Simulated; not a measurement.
# Cl₂H₂S₂Sn: a spread of methods and bases, part 2 of 2

Gaussian basis; the settings change from run to run. The steps go on from the part before.

**7. RPBE/def2-mTZVP**

This run has coordinates scaled by 1.25, D3(BJ) dispersion, the search for lower states set to off.

The input, in.yaml:

```yaml
crystal:
  periodic: [false, false, false]
  atoms:
    - {symbol: S, position_ang: [-1.847111, 1.245340, 1.808054]}
    - {symbol: Sn, position_ang: [0.018130, 0.023045, -0.143201]}
    - {symbol: S, position_ang: [1.727708, -2.004976, 1.177764]}
    - {symbol: Cl, position_ang: [-1.576813, -1.059500, -2.301517]}
    - {symbol: Cl, position_ang: [1.775094, 1.946853, -1.402547]}
    - {symbol: H, position_ang: [-3.041653, 1.397632, 0.634577]}
    - {symbol: H, position_ang: [3.021146, -1.633394, 0.169746]}
basis:
  gaussian: {orbitals: def2-mTZVP}
hamiltonian: {xc: {name: RPBE}, dispersion: d3bj}
scf: {lower_state_search: off}
output: {forces: true}
```

On the command line:

```bash
$ dft run in.yaml --threads 4 --pin off --events-out ev --progress --plain --max-ram 10444MiB
```

The log of the run, shortened:

```text
Functional definition: RPBE
  name "RPBE"
  cite "Hammer, Hansen & Nørskov, Phys. Rev. B 59, 7413 (1999) doi:10.1103/PhysRevB.59.7413"
  cite "Perdew, Burke & Ernzerhof, Phys. Rev. Lett. 77, 3865 (1996) doi:10.1103/PhysRevLett.77.3865"
[...]
1375 factors; their error is unknown
[...]
mean field -52577.63289488 eV, -1932.1923704871 hartree, gradient 1.0e-6 eV, S^2 0.000000; 0 other end points of the search recorded, 0 dependent functions left out
[...]
reference -52577.63294483 eV, -1932.1923723227 hartree; 45, 45 occupied and 85, 85 virtual orbitals, 1375 factors
Total energy: -52579.07203594 eV, -1932.2452579457 hartree
Atom 0 at    -1.847111     1.245340     1.808054 Å, force    -1.265149    -0.426226    -3.513604 eV/Å
Atom 1 at     0.018130     0.023045    -0.143201 Å, force     0.019598     0.104057    -0.423561 eV/Å
Atom 2 at     1.727708    -2.004976     1.177764 Å, force     1.556131     1.955714    -2.806518 eV/Å
Atom 3 at    -1.576813    -1.059500    -2.301517 Å, force     1.101908     0.762150     1.531213 eV/Å
Atom 4 at     1.775094     1.946853    -1.402547 Å, force    -1.217165    -1.360303     0.898664 eV/Å
Atom 5 at    -3.041653     1.397632     0.634577 Å, force     2.443412    -0.341312     2.314233 eV/Å
Atom 6 at     3.021146    -1.633394     0.169746 Å, force    -2.638736    -0.694080     1.999573 eV/Å
Dipole moment:    -0.025009    -0.129432     0.520352 e Å
Checks for a lower state left out: stability, starts, cluster_reference, orbital_swaps, neighbouring_geometries, increment
```

Run time: 0.95 s. Hardware: 4 threads of Arm Neoverse V2, shared host.

Largest force 3.759 eV/Å, dipole 2.58 D.

**8. CCSD(T)/STO-3G**

This run has multiplicity 3.

The input, in.yaml:

```yaml
crystal:
  periodic: [false, false, false]
  atoms:
    - {symbol: S, position_ang: [-1.477688, 0.996272, 1.446443]}
    - {symbol: Sn, position_ang: [0.014504, 0.018436, -0.114561]}
    - {symbol: S, position_ang: [1.382166, -1.603981, 0.942211]}
    - {symbol: Cl, position_ang: [-1.261451, -0.847600, -1.841214]}
    - {symbol: Cl, position_ang: [1.420075, 1.557482, -1.122038]}
    - {symbol: H, position_ang: [-2.433323, 1.118105, 0.507662]}
    - {symbol: H, position_ang: [2.416917, -1.306715, 0.135797]}
basis:
  gaussian: {orbitals: STO-3G}
magnetization: {spin_polarized: true, initial_magnetization: 2}
hamiltonian: {xc: {name: HF}}
correlation: {method: ccsd_t}
```

Same command.

The log of the run, shortened:

```text
Functional definition: HF
  name "HF"
  cite "Fock, Z. Phys. 61, 126 (1930) doi:10.1007/BF01340294"
  parent pbe
[...]
772 factors; integrals over basis functions are off by at most 2.2e-5 eV
[...]
mean field -208438.95249615 eV, -7659.9902192372 hartree, gradient 1.6e-6 eV, S^2 2.010661; 11 other end points of the search recorded, 0 dependent functions left out
determinant -208438.95249615 eV, -7659.9902192372 hartree, with singles and doubles -208441.41949710 eV, -7660.0808798497 hartree
determinant -208438.95229366 eV, -7659.9902117958 hartree, with singles and doubles -208441.41913747 eV, -7660.0808666337 hartree
determinant -208437.49575995 eV, -7659.9366851693 hartree, with singles and doubles -208441.34074476 eV, -7660.0779857547 hartree
determinant -208437.22390061 eV, -7659.9266945227 hartree, with singles and doubles -208439.90096940 eV, -7660.0250749860 hartree
[...]
determinant -208435.66361487 eV, -7659.8693550793 hartree, with singles and doubles -208438.33932351 eV, -7659.9676855583 hartree
determinant -208438.95249615 eV, -7659.9902192372 hartree, with singles and doubles -208441.42089529 eV, -7660.0809312325 hartree
determinant -208438.95229366 eV, -7659.9902117958 hartree, with singles and doubles -208441.42051864 eV, -7660.0809173906 hartree
determinant -208437.49575995 eV, -7659.9366851693 hartree, with singles and doubles -208441.27776830 eV, -7660.0756714125 hartree
38 core orbitals not correlated: weight in the atoms' cores, before any rotation towards them, 1.000 or more for the frozen orbitals, at most 0.000 for the correlated occupied ones
reference -208438.95249615 eV, -7659.9902192372 hartree; 22, 20 occupied and 5, 7 virtual orbitals, 772 factors
second order -1.77558340 eV of doubles, -0.00000000 eV of singles
cycle   1  -2.46840279 eV  change   -3.6e-6 eV  update   6.6e-6
perturbative correction -0.04866580 eV, -0.0017884352 hartree
Total energy: -208441.46956474 eV, -7660.0827198016 hartree
```

Run time: 12 s. Hardware: 4 threads of Arm Neoverse V2, shared host.

⟨S²⟩ 2.011, T1 0.009.

**9. r2SCAN/def2-mTZVP**

Set apart from the defaults: finite nuclei, relativity set to scalar.

Changes to in.yaml since step 8:

```diff
@@ -11,5 +11,4 @@
 basis:
-  gaussian: {orbitals: STO-3G}
-magnetization: {spin_polarized: true, initial_magnetization: 2}
-hamiltonian: {xc: {name: HF}}
-correlation: {method: ccsd_t}
+  gaussian: {orbitals: def2-mTZVP, nuclear_model: gaussian}
+hamiltonian: {xc: {name: r2SCAN}, pseudopotentials: {relativity: scalar}}
+output: {forces: true}
```

The command is unchanged.

The log of the run, shortened:

```text
Functional definition: r2SCAN
  name "r2SCAN"
  cite "Furness, Kaplan, Ning, Perdew & Sun, J. Phys. Chem. Lett. 11, 8208 (2020) doi:10.1021/acs.jpclett.0c02405"
  cite "Furness, Kaplan, Ning, Perdew & Sun, J. Phys. Chem. Lett. 11, 9248 (2020) doi:10.1021/acs.jpclett.0c03077"
  parent r2scan
[...]
1375 factors; their error is unknown
[...]
mean field -52704.60039039 eV, -1936.8583398858 hartree, gradient 1.6e-5 eV, S^2 0.000000; 0 other end points of the search recorded, 0 dependent functions left out
[...]
reference -52704.60040277 eV, -1936.8583403407 hartree; 45, 45 occupied and 85, 85 virtual orbitals, 1375 factors
Total energy: -52704.60040277 eV, -1936.8583403407 hartree
Relativity: scalar
Atom 0 at    -1.477688     0.996272     1.446443 Å, force     0.030326     0.059757     0.326387 eV/Å
Atom 1 at     0.014504     0.018436    -0.114561 Å, force    -0.009000    -0.047662     0.194835 eV/Å
Atom 2 at     1.382166    -1.603981     0.942211 Å, force    -0.057808    -0.202204     0.258824 eV/Å
Atom 3 at    -1.261451    -0.847600    -1.841214 Å, force    -0.218557    -0.123468    -0.283517 eV/Å
Atom 4 at     1.420075     1.557482    -1.122038 Å, force     0.240102     0.235678    -0.173367 eV/Å
Atom 5 at    -2.433323     1.118105     0.507662 Å, force    -0.224786     0.039759    -0.171789 eV/Å
Atom 6 at     2.416917    -1.306715     0.135797 Å, force     0.239722     0.038140    -0.151374 eV/Å
Dipole moment:    -0.006336    -0.031944     0.124030 e Å
```

Wall time 2.9 s (4 threads of Arm Neoverse V2, shared host).

Largest force 0.379 eV/Å, dipole 0.62 D.

**10. r2SCAN0/def2-TZVP**

Options: atoms shaken by 0.08 Å, high accuracy.

The input, in.yaml:

```yaml
crystal:
  periodic: [false, false, false]
  atoms:
    - {symbol: S, position_ang: [-1.397125, 1.073111, 1.430183]}
    - {symbol: Sn, position_ang: [-0.050601, -0.003357, -0.098157]}
    - {symbol: S, position_ang: [1.531520, -1.582411, 0.804695]}
    - {symbol: Cl, position_ang: [-1.223218, -0.735646, -1.903640]}
    - {symbol: Cl, position_ang: [1.468892, 1.573396, -1.138257]}
    - {symbol: H, position_ang: [-2.385883, 1.118706, 0.418298]}
    - {symbol: H, position_ang: [2.439266, -1.395307, 0.178736]}
basis:
  gaussian: {orbitals: def2-TZVP}
hamiltonian: {xc: {name: r2SCAN0}}
accuracy: high
```

Launched as before.

The log of the run, shortened:

```text
Functional definition: r2SCAN0
  name "r2SCAN0"
  cite "Bursch, Neugebauer, Ehlert & Grimme, J. Chem. Phys. 156, 134105 (2022) doi:10.1063/5.0086040"
  cite "Furness, Kaplan, Ning, Perdew & Sun, J. Phys. Chem. Lett. 11, 8208 (2020) doi:10.1021/acs.jpclett.0c02405"
  cite "Furness, Kaplan, Ning, Perdew & Sun, J. Phys. Chem. Lett. 11, 9248 (2020) doi:10.1021/acs.jpclett.0c03077"
  parent r2scan
[...]
3611 factors; integrals over basis functions are off by at most 3.6e-8 eV
[...]
mean field -52582.57567419 eV, -1932.3740142766 hartree, gradient 2.0e-8 eV, S^2 0.000000; 0 other end points of the search recorded, 0 dependent functions left out
reference -52582.57567487 eV, -1932.3740143017 hartree; 45, 45 occupied and 165, 165 virtual orbitals, 3611 factors
Total energy: -52582.57567487 eV, -1932.3740143017 hartree
```

Wall time 17 s (4 threads of Arm Neoverse V2, shared host); peak memory 1.4 GiB.

**11. The runs in one table**

```
            level  charge  multiplicity  geometry  functions  energy (eV)    time
BLYP/ANO-RCC-VTZP       0             1   relaxed        232  -214969.498     6 s
  revPBE/def2-SVP      -1             2    scaled        108   -52561.471   4.7 s
 r2SCAN0/def2-SVP       1             2    shaken        108   -52556.730    26 s
PBE0-DH/def2-TZVP       0             1    shaken        210   -52565.936    20 s
wB97X-V/def2-TZVP       0             3   relaxed        210   -52573.812    30 s
  RPBE/def2-mTZVP       0             1    scaled        130   -52579.072  0.95 s
   CCSD(T)/STO-3G       0             3   relaxed         65  -208441.470    12 s
r2SCAN/def2-mTZVP       0             1   relaxed        130   -52704.600   2.9 s
r2SCAN0/def2-TZVP       0             1    shaken        210   -52582.576    17 s
```

**12. Outcome**

What follows sums up all 2 parts.

```
                                         quantity                    value
                                             runs                        9
                                         quickest  RPBE/def2-mTZVP, 0.95 s
                                          slowest  wB97X-V/def2-TZVP, 30 s
spread of total energies, same state and geometry              162264.9 eV
```

What this shows: wB97X-V/def2-TZVP took 31 times as long as RPBE/def2-mTZVP. The jobs differ in tasks and options as well as level. The totals spread over 162265 eV; they can't be compared across methods or bases. At the PBE0-D4/def2-TZVP geometry and in the same state, runs without warnings or point charges leave forces up to 0.38 eV/Å (r2SCAN/def2-mTZVP), against 3.8 eV/Å where the atoms were moved.
